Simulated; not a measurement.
# F2H2HfSe2: one molecule under many settings

How do the results and run time of F2H2HfSe2 respond when the settings are drawn wide?

Computed with an electronic-structure code, Gaussian basis. Level: the settings change from run to run.

## Step 1: The geometry

The geometry comes from an earlier relaxation with PBE0-D4 in a triple-zeta def2 set; it is a stationary point, not always the lowest conformer. Hf takes a core potential in def2 sets; no spin-orbit term is included.

7 atoms, charge 0, spin multiplicity 1.

Atoms are counted from 1 here; the program's logs count them from 0.

Bond lengths: F1–Hf2 1.889 Å, Hf2–F3 1.891 Å, Hf2–Se4 2.563 Å, Hf2–Se5 2.572 Å, Se4–H6 1.475 Å, Se5–H7 1.475 Å. Angles: F1–Hf2–F3 110.9°, F1–Hf2–Se4 107.7°, F1–Hf2–Se5 111.2°, F3–Hf2–Se4 112.3°, F3–Hf2–Se5 108.2°, Se4–Hf2–Se5 106.5°, Hf2–Se4–H6 87.1°, Hf2–Se5–H7 88.9°.

## Step 2: rPW86-PBE/def2-SVP

Set apart from the defaults: atoms shaken by 0.03 Å.

in.yaml reads:

```yaml
crystal:
  periodic: [false, false, false]
  atoms:
    - {symbol: F, position_ang: [0.512860, -2.265203, -0.476018]}
    - {symbol: Hf, position_ang: [0.147623, -0.572953, 0.048962]}
    - {symbol: F, position_ang: [1.218542, -0.098548, 1.558696]}
    - {symbol: Se, position_ang: [-2.362660, -0.414182, 0.489585]}
    - {symbol: Se, position_ang: [0.571392, 1.174442, -1.771304]}
    - {symbol: H, position_ang: [-2.083806, 0.826461, 1.264240]}
    - {symbol: H, position_ang: [2.066735, 1.195509, -1.361233]}
basis:
  gaussian: {orbitals: def2-SVP}
hamiltonian: {xc: {name: rPW86-PBE}}
output: {forces: true}
```

Command:

```bash
> dft run in.yaml --threads 4 --pin off --events-out ev --progress --plain --max-ram 11315MiB
```

What it wrote:

```text
Functional definition: rPW86-PBE
  name "rPW86-PBE"
  cite "Murray, Lee & Langreth, J. Chem. Theory Comput. 5, 2754 (2009) doi:10.1021/ct900365q"
  cite "Perdew, Burke & Ernzerhof, Phys. Rev. Lett. 77, 3865 (1996) doi:10.1103/PhysRevLett.77.3865"
  parent pbe
  exchange = rpw86_x
  correlation = pbe_c
1418 factors; their error is unknown
mean field evaluation 1: about -137511.8764 eV, gradient 5.3e1 eV
mean field evaluation 2: about -137465.3345 eV, gradient 1.8e2 eV
mean field evaluation 4: about -137516.0799 eV, gradient 1.3e1 eV
mean field evaluation 8: about -137516.4300 eV, gradient 1.7e-1 eV
mean field evaluation 16: about -137516.1750 eV, gradient 3.4e-4 eV
mean field -137516.17496028 eV, -5053.6262179789 hartree, gradient 8.0e-5 eV, S^2 0.000000; 0 other end points of the search recorded, 0 dependent functions left out
the calculation of the forces begins
reference -137516.17511043 eV, -5053.6262234968 hartree; 50, 50 occupied and 84, 84 virtual orbitals, 1418 factors
Total energy: -137516.17511043 eV, -5053.6262234968 hartree
Atom 0 at     0.512860    -2.265203    -0.476018 Å, force     0.787981    -3.662369    -1.255891 eV/Å
Atom 1 at     0.147623    -0.572953     0.048962 Å, force    -0.606779     3.255540     1.267561 eV/Å
Atom 2 at     1.218542    -0.098548     1.558696 Å, force     0.233328     0.096858     0.373581 eV/Å
Atom 3 at    -2.362660    -0.414182     0.489585 Å, force    -0.570606    -0.103487     0.060504 eV/Å
Atom 4 at     0.571392     1.174442    -1.771304 Å, force     1.026963     0.359053    -0.221501 eV/Å
Atom 5 at    -2.083806     0.826461     1.264240 Å, force     0.022135     0.084230     0.038839 eV/Å
Atom 6 at     2.066735     1.195509    -1.361233 Å, force    -0.893023    -0.029823    -0.263093 eV/Å
Dipole moment:     0.023509     0.009369     0.068353 e Å
```

Run time: 1.6 s. Hardware: 4 threads of AMD EPYC 9R45, shared host.

Largest force 3.951 eV/Å, dipole 0.35 D.

## Step 3: LC-wPBE/def2-TZVPP

Options: density fitting with def2-universal-jkfit, a point charge of 2.00 e beside it.

in.yaml reads:

```yaml
crystal:
  periodic: [false, false, false]
  atoms:
    - {symbol: F, position_ang: [0.508317, -2.287445, -0.512175]}
    - {symbol: Hf, position_ang: [0.139180, -0.533562, 0.085394]}
    - {symbol: F, position_ang: [1.183331, -0.103771, 1.601675]}
    - {symbol: Se, position_ang: [-2.374680, -0.385713, 0.563275]}
    - {symbol: Se, position_ang: [0.637016, 1.197410, -1.750568]}
    - {symbol: H, position_ang: [-2.084023, 0.856845, 1.302436]}
    - {symbol: H, position_ang: [2.052059, 1.188337, -1.335636]}
basis:
  gaussian: {orbitals: def2-TZVPP, fitting: {mean_field: def2-universal-jkfit}, point_charges: [{charge: 2.00, position_ang: [6.217, 0.804, 0.326]}]}
hamiltonian: {xc: {name: LC-wPBE}}
output: {forces: true}
```

Launched as before.

What it wrote, cut to the lines that bear on the results:

```text
Functional definition: LC-wPBE
  name "LC-wPBE"
  cite "Vydrov & Scuseria, J. Chem. Phys. 125, 234109 (2006) doi:10.1063/1.2409292"
  cite "Heyd & Scuseria, J. Chem. Phys. 120, 7274 (2004) doi:10.1063/1.1668634"
  cite "Ernzerhof & Perdew, J. Chem. Phys. 109, 3313 (1998) doi:10.1063/1.476928"
  cite "Perdew, Burke & Ernzerhof, Phys. Rev. Lett. 77, 3865 (1996) doi:10.1103/PhysRevLett.77.3865"
  parent pbe
[...]
949 factors; integrals over basis functions are off by at most 1.6e0 eV
949 factors; integrals over basis functions are off by at most 1.9e-5 eV
[...]
mean field -137462.09445928 eV, -5051.6387962246 hartree, gradient 1.9e-5 eV, S^2 0.000000; 0 other end points of the search recorded, 0 dependent functions left out
[...]
reference -137462.09445929 eV, -5051.6387962248 hartree; 50, 50 occupied and 192, 192 virtual orbitals, 949 factors
Total energy: -137462.09445929 eV, -5051.6387962248 hartree
Atom 0 at     0.508317    -2.287445    -0.512175 Å, force     0.200766     0.245910     0.093348 eV/Å
Atom 1 at     0.139180    -0.533562     0.085394 Å, force    -1.533956    -0.443374    -0.188706 eV/Å
Atom 2 at     1.183331    -0.103771     1.601675 Å, force     0.610450     0.118808     0.214856 eV/Å
Atom 3 at    -2.374680    -0.385713     0.563275 Å, force     0.592011     0.134741    -0.017466 eV/Å
Atom 4 at     0.637016     1.197410    -1.750568 Å, force     0.295737     0.092553    -0.018285 eV/Å
Atom 5 at    -2.084023     0.856845     1.302436 Å, force    -0.047889    -0.144472    -0.081318 eV/Å
Atom 6 at     2.052059     1.188337    -1.335636 Å, force    -0.056282    -0.011228    -0.022336 eV/Å
Dipole moment:    -0.559707    -0.005882     0.110841 e Å
```

It took 2 s on 4 threads of AMD EPYC 9R45, shared host; peak memory 0.87 GiB.

Largest force 1.608 eV/Å, dipole 2.74 D.

## Step 4: r2SCANh/def2-mTZVP

This run has unrestricted orbitals, a point charge of 0.50 e beside it, D3(BJ) with three-body dispersion.

in.yaml: that of step 3 with these lines changed.

```diff
@@ -11,4 +11,5 @@
 basis:
-  gaussian: {orbitals: def2-TZVPP, fitting: {mean_field: def2-universal-jkfit}, point_charges: [{charge: 2.00, position_ang: [6.217, 0.804, 0.326]}]}
-hamiltonian: {xc: {name: LC-wPBE}}
+  gaussian: {orbitals: def2-mTZVP, point_charges: [{charge: 0.50, position_ang: [6.637, -0.814, 0.802]}]}
+magnetization: {spin_polarized: true, initial_magnetization: 0}
+hamiltonian: {xc: {name: r2SCANh}, dispersion: d3bjatm}
 output: {forces: true}
```

The command is unchanged.

What it wrote, cut to the lines that bear on the results:

```text
Functional definition: r2SCANh
  name "r2SCANh"
  cite "Bursch, Neugebauer, Ehlert & Grimme, J. Chem. Phys. 156, 134105 (2022) doi:10.1063/5.0086040"
  cite "Furness, Kaplan, Ning, Perdew & Sun, J. Phys. Chem. Lett. 11, 8208 (2020) doi:10.1021/acs.jpclett.0c02405"
  cite "Furness, Kaplan, Ning, Perdew & Sun, J. Phys. Chem. Lett. 11, 9248 (2020) doi:10.1021/acs.jpclett.0c03077"
  parent r2scan
[...]
1421 factors; integrals over basis functions are off by at most 4.6e-4 eV
[...]
mean field -137478.13064660 eV, -5052.2281152387 hartree, gradient 1.5e-5 eV, S^2 0.000000; 0 other end points of the search recorded, 0 dependent functions left out
[...]
reference -137478.13066057 eV, -5052.2281157521 hartree; 50, 50 occupied and 102, 102 virtual orbitals, 1421 factors
Total energy: -137478.19078317 eV, -5052.2303252168 hartree
Atom 0 at     0.508317    -2.287445    -0.512175 Å, force     0.104112    -0.137390    -0.037286 eV/Å
Atom 1 at     0.139180    -0.533562     0.085394 Å, force    -0.456737     0.039135    -0.147105 eV/Å
Atom 2 at     1.183331    -0.103771     1.601675 Å, force     0.234435     0.055723     0.187647 eV/Å
Atom 3 at    -2.374680    -0.385713     0.563275 Å, force     0.051151    -0.090297    -0.053485 eV/Å
Atom 4 at     0.637016     1.197410    -1.750568 Å, force    -0.060424     0.016086    -0.039954 eV/Å
Atom 5 at    -2.084023     0.856845     1.302436 Å, force    -0.002010     0.100252     0.063396 eV/Å
Atom 6 at     2.052059     1.188337    -1.335636 Å, force     0.121984     0.021912     0.015623 eV/Å
Dipole moment:    -0.094188     0.136087     0.102414 e Å
```

It took 3.6 s on 4 threads of AMD EPYC 9R45, shared host; peak memory 0.85 GiB.

Largest force 0.481 eV/Å, dipole 0.93 D, ⟨S²⟩ 0.000.

## Step 5: RPA/def2-mTZVPP

This run has a point charge of 2.00 e beside it.

in.yaml: that of step 4 with these lines changed.

```diff
@@ -11,5 +11,4 @@
 basis:
-  gaussian: {orbitals: def2-mTZVP, point_charges: [{charge: 0.50, position_ang: [6.637, -0.814, 0.802]}]}
-magnetization: {spin_polarized: true, initial_magnetization: 0}
-hamiltonian: {xc: {name: r2SCANh}, dispersion: d3bjatm}
-output: {forces: true}
+  gaussian: {orbitals: def2-mTZVPP, point_charges: [{charge: 2.00, position_ang: [5.297, -0.569, -0.216]}]}
+hamiltonian: {xc: {name: HF}}
+correlation: {method: rpa}
```

The command is unchanged.

What it wrote:

```text
Functional definition: HF
  name "HF"
  cite "Fock, Z. Phys. 61, 126 (1930) doi:10.1007/BF01340294"
  parent pbe
  exchange = exact_x
  correlation = 0
1575 factors; integrals over basis functions are off by at most 9.1e-4 eV
mean field evaluation 1: about -137346.1170 eV, gradient 4.8e1 eV
mean field evaluation 2: about -137346.1506 eV, gradient 4.8e1 eV
mean field evaluation 4: about -137350.5775 eV, gradient 2.5e0 eV
mean field evaluation 8: about -137350.6295 eV, gradient 3.4e-1 eV
mean field -137350.63029995 eV, -5047.5425639221 hartree, gradient 2.0e-6 eV, S^2 0.000000; 0 other end points of the search recorded, 0 dependent functions left out
20 core orbitals not correlated: weight in the atoms' cores, before any rotation towards them, 1.000 or more for the frozen orbitals, at most 0.000 for the correlated occupied ones
reference -137350.63029995 eV, -5047.5425639221 hartree; 30, 30 occupied and 116, 116 virtual orbitals, 1575 factors
Total energy: -137383.74043340 eV, -5048.7593388836 hartree
```

Wall time 1.8 s (4 threads of AMD EPYC 9R45, shared host).

## Step 6: wB97M-V/def2-TZVPP

in.yaml: that of step 5 with these lines changed.

```diff
@@ -11,4 +11,4 @@
 basis:
-  gaussian: {orbitals: def2-mTZVPP, point_charges: [{charge: 2.00, position_ang: [5.297, -0.569, -0.216]}]}
-hamiltonian: {xc: {name: HF}}
-correlation: {method: rpa}
+  gaussian: {orbitals: def2-TZVPP}
+hamiltonian: {xc: {name: wB97M-V}}
+output: {forces: true}
```

The command is unchanged.

What it wrote, cut to the lines that bear on the results:

```text
Functional definition: wB97M-V
  name "wB97M-V"
  cite "Mardirossian & Head-Gordon, J. Chem. Phys. 144, 214110 (2016) doi:10.1063/1.4952647"
  cite "Becke, J. Chem. Phys. 107, 8554 (1997) doi:10.1063/1.475007"
  cite "Vydrov & Van Voorhis, J. Chem. Phys. 133, 244103 (2010) doi:10.1063/1.3521275"
  # Of w^i u^j: cxij and so on, Table III.
[...]
  gx(w, u) = 1 - cx + cx01*u + cx10*w
  gss(w, u) = css00 + css04*u^4 + css10*w + css20*w^2 + css43*w^4*u^3
  gos(w, u) = cos00 + cos10*w + (cos20 + cos21*u)*w^2 + (cos60 + cos61*u)*w^6
[...]
      + integral(e_c_pw_mod_opposite_spin*gos(b97_w_opposite, b97_u_opposite)) + vv10(b, c)
1578 factors; their error is unknown
308 factors; integrals over basis functions are off by at most 7.4e-6 eV
[...]
mean field -137471.61154352 eV, -5051.9885426193 hartree, gradient 4.0e-5 eV, S^2 0.000000; 0 other end points of the search recorded, 0 dependent functions left out
[...]
reference -137471.61159548 eV, -5051.9885445289 hartree; 50, 50 occupied and 192, 192 virtual orbitals, 1578 factors
Total energy: -137471.61159548 eV, -5051.9885445289 hartree
Atom 0 at     0.508317    -2.287445    -0.512175 Å, force     0.014834    -0.042922    -0.002098 eV/Å
Atom 1 at     0.139180    -0.533562     0.085394 Å, force    -0.039837     0.038628    -0.020521 eV/Å
Atom 2 at     1.183331    -0.103771     1.601675 Å, force     0.029653    -0.002416     0.039610 eV/Å
Atom 3 at    -2.374680    -0.385713     0.563275 Å, force    -0.012188     0.059300     0.064085 eV/Å
Atom 4 at     0.637016     1.197410    -1.750568 Å, force     0.109527     0.034588    -0.011036 eV/Å
Atom 5 at    -2.084023     0.856845     1.302436 Å, force    -0.006556    -0.076896    -0.052420 eV/Å
Atom 6 at     2.052059     1.188337    -1.335636 Å, force    -0.095434    -0.010283    -0.017620 eV/Å
Dipole moment:     0.050240     0.075226     0.107826 e Å
```

Wall time 6.5 s (4 threads of AMD EPYC 9R45, shared host); peak memory 1.2 GiB.

Largest force 0.115 eV/Å, dipole 0.68 D.

## Step 7: HF/def2-mTZVPP

This run has unrestricted orbitals, the search for lower states set to off.

in.yaml: that of step 6 with these lines changed.

```diff
@@ -11,4 +11,6 @@
 basis:
-  gaussian: {orbitals: def2-TZVPP}
-hamiltonian: {xc: {name: wB97M-V}}
+  gaussian: {orbitals: def2-mTZVPP}
+magnetization: {spin_polarized: true, initial_magnetization: 0}
+hamiltonian: {xc: {name: HF}}
+scf: {lower_state_search: off}
 output: {forces: true}
```

Same command.

What it wrote, cut to the lines that bear on the results:

```text
Functional definition: HF
  name "HF"
  cite "Fock, Z. Phys. 61, 126 (1930) doi:10.1007/BF01340294"
  parent pbe
[...]
1575 factors; integrals over basis functions are off by at most 9.1e-4 eV
[...]
mean field -137350.64925143 eV, -5047.5432603761 hartree, gradient 2.8e-6 eV, S^2 0.000000; 0 other end points of the search recorded, 0 dependent functions left out
[...]
reference -137350.64925143 eV, -5047.5432603761 hartree; 50, 50 occupied and 116, 116 virtual orbitals, 1575 factors
Total energy: -137350.64925143 eV, -5047.5432603761 hartree
Atom 0 at     0.508317    -2.287445    -0.512175 Å, force     0.078456    -0.203804    -0.035651 eV/Å
Atom 1 at     0.139180    -0.533562     0.085394 Å, force     0.115539    -0.324676     0.024474 eV/Å
Atom 2 at     1.183331    -0.103771     1.601675 Å, force     0.151337     0.042676     0.213625 eV/Å
Atom 3 at    -2.374680    -0.385713     0.563275 Å, force    -0.395410     0.319357     0.341837 eV/Å
Atom 4 at     0.637016     1.197410    -1.750568 Å, force     0.515108     0.339588    -0.225262 eV/Å
Atom 5 at    -2.084023     0.856845     1.302436 Å, force    -0.187783    -0.246068    -0.141481 eV/Å
Atom 6 at     2.052059     1.188337    -1.335636 Å, force    -0.277247     0.072928    -0.177543 eV/Å
Dipole moment:     0.094333     0.092794     0.128939 e Å
Checks for a lower state left out: stability, starts, cluster_reference, orbital_swaps, neighbouring_geometries, increment
```

Run time: 1.4 s. Hardware: 4 threads of AMD EPYC 9R45, shared host; peak memory 0.71 GiB.

Largest force 0.657 eV/Å, dipole 0.89 D, ⟨S²⟩ 0.000.

## Step 8: SPW92/def2-mTZVPP

This run has coordinates scaled by 1.25, a grid of angular degree 47.

in.yaml reads:

```yaml
crystal:
  periodic: [false, false, false]
  atoms:
    - {symbol: F, position_ang: [0.635396, -2.859307, -0.640219]}
    - {symbol: Hf, position_ang: [0.173975, -0.666952, 0.106742]}
    - {symbol: F, position_ang: [1.479164, -0.129714, 2.002094]}
    - {symbol: Se, position_ang: [-2.968350, -0.482141, 0.704094]}
    - {symbol: Se, position_ang: [0.796270, 1.496763, -2.188210]}
    - {symbol: H, position_ang: [-2.605029, 1.071057, 1.628045]}
    - {symbol: H, position_ang: [2.565073, 1.485421, -1.669545]}
basis:
  gaussian: {orbitals: def2-mTZVPP, final_grid: {core_spheres: 20, valence_spheres: 16, degree: 47}}
hamiltonian: {xc: {name: SPW92}}
output: {forces: true}
```

Launched as before.

What it wrote, cut to the lines that bear on the results:

```text
Functional definition: SPW92
  name "SPW92"
  cite "Dirac, Proc. Camb. Phil. Soc. 26, 376 (1930) doi:10.1017/S0305004100016108"
  cite "Slater, Phys. Rev. 81, 385 (1951) doi:10.1103/PhysRev.81.385"
  cite "Perdew & Wang, Phys. Rev. B 45, 13244 (1992) doi:10.1103/PhysRevB.45.13244"
[...]
1488 factors; their error is unknown
[...]
mean field -137250.19288900 eV, -5043.8515571487 hartree, gradient 2.1e-5 eV, S^2 0.000000; 2 other end points of the search recorded, 0 dependent functions left out
[...]
reference -137250.19292862 eV, -5043.8515586048 hartree; 50, 50 occupied and 116, 116 virtual orbitals, 1488 factors
Total energy: -137250.19292862 eV, -5043.8515586048 hartree
Atom 0 at     0.635396    -2.859307    -0.640219 Å, force    -0.983374     4.480055     1.462265 eV/Å
Atom 1 at     0.173975    -0.666952     0.106742 Å, force     1.556649    -1.486210     1.010823 eV/Å
Atom 2 at     1.479164    -0.129714     2.002094 Å, force    -2.680131    -1.012666    -3.859818 eV/Å
Atom 3 at    -2.968350    -0.482141     0.704094 Å, force     3.281466     2.556260     1.063241 eV/Å
Atom 4 at     0.796270     1.496763    -2.188210 Å, force     2.506432    -1.799298     2.785793 eV/Å
Atom 5 at    -2.605029     1.071057     1.628045 Å, force    -0.580763    -2.711232    -1.613975 eV/Å
Atom 6 at     2.565073     1.485421    -1.669545 Å, force    -3.100279    -0.026908    -0.848329 eV/Å
Dipole moment:    -0.203732     0.370687    -0.057981 e Å
```

Wall time 1 s (4 threads of AMD EPYC 9R45, shared host).

Largest force 4.814 eV/Å, dipole 2.05 D.

## Step 9: All runs side by side

| level | charge | multiplicity | geometry | functions | energy (eV) | time |
| --- | --- | --- | --- | --- | --- | --- |
| rPW86-PBE/def2-SVP | 0 | 1 | shaken | 134 | -137516.175 | 1.6 s |
| LC-wPBE/def2-TZVPP | 0 | 1 | relaxed, point charge | 242 | -137462.094 | 2 s |
| r2SCANh/def2-mTZVP | 0 | 1 | relaxed, point charge | 152 | -137478.191 | 3.6 s |
| RPA/def2-mTZVPP | 0 | 1 | relaxed, point charge | 166 | -137383.740 | 1.8 s |
| wB97M-V/def2-TZVPP | 0 | 1 | relaxed | 242 | -137471.612 | 6.5 s |
| HF/def2-mTZVPP | 0 | 1 | relaxed | 166 | -137350.649 | 1.4 s |
| SPW92/def2-mTZVPP | 0 | 1 | scaled | 166 | -137250.193 | 1 s |

## Step 10: Results

```
                                         quantity                      value
                                             runs                          7
                                         quickest     SPW92/def2-mTZVPP, 1 s
                                          slowest  wB97M-V/def2-TZVPP, 6.5 s
spread of total energies, same state and geometry                   121.0 eV
                  dipole, same state and geometry             0.68 to 0.89 D
```

In words: Run time spans a factor of 7, from SPW92/def2-mTZVPP to wB97M-V/def2-TZVPP. The jobs differ in tasks and options as well as level. Total energies at one charge and spin differ by 121 eV between levels, so only differences within one level mean anything. At the PBE0-D4/def2-TZVP geometry and in the same state, the sound runs without point charges leave forces up to 0.66 eV/Å (HF/def2-mTZVPP), against 4.8 eV/Å where the atoms were moved.
